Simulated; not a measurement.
Crystal: HfWC2.

```xyz
4
Lattice="1.5881 0.9169 5.2131 -1.5881 0.9169 5.2131 0.0000 -1.8338 5.2131" Properties=species:S:1:pos:R:3 pbc="T T T"
W     0.0000    0.0000    7.8196
Hf    0.0000    0.0000    0.0000
C     0.0000    0.0000   11.7958
C     0.0000    0.0000    3.8434
```

The cell comes from a database or a generator and needn't be the stable form of this composition.

Base run:

```yaml
Program: an electronic-structure code
Functional: PBEsol
Potentials_or_basis: all-electron LAPW, scalar-relativistic
Cutoff: 303 eV
Density_cutoff: 1212 eV
Basis_error_allowed: 0.002 eV/atom
k_mesh: 10 × 10 × 10
Occupations: fermi-dirac, width 0.05 eV
Spin: no spin polarisation
```

Its results: pressure -8.5 GPa; largest force 0.062 eV/Å.

The run is repeated on the same cell with these changes: functional from PBEsol to LDA. What comes out?

Pressure -14.2 GPa; largest force 0.072 eV/Å.

LDA binds more tightly than PBEsol, so the same cell stands under less pressure.

Not every run made on this cell is shown here.

Wall times with 4 atoms in the input: LDA band structure, 81 s; PBEsol band structure, 81 s. They ran on 2 threads of Arm Neoverse V1. This isn't a like-for-like benchmark. The hosts were shared with other jobs. The program was a development build.
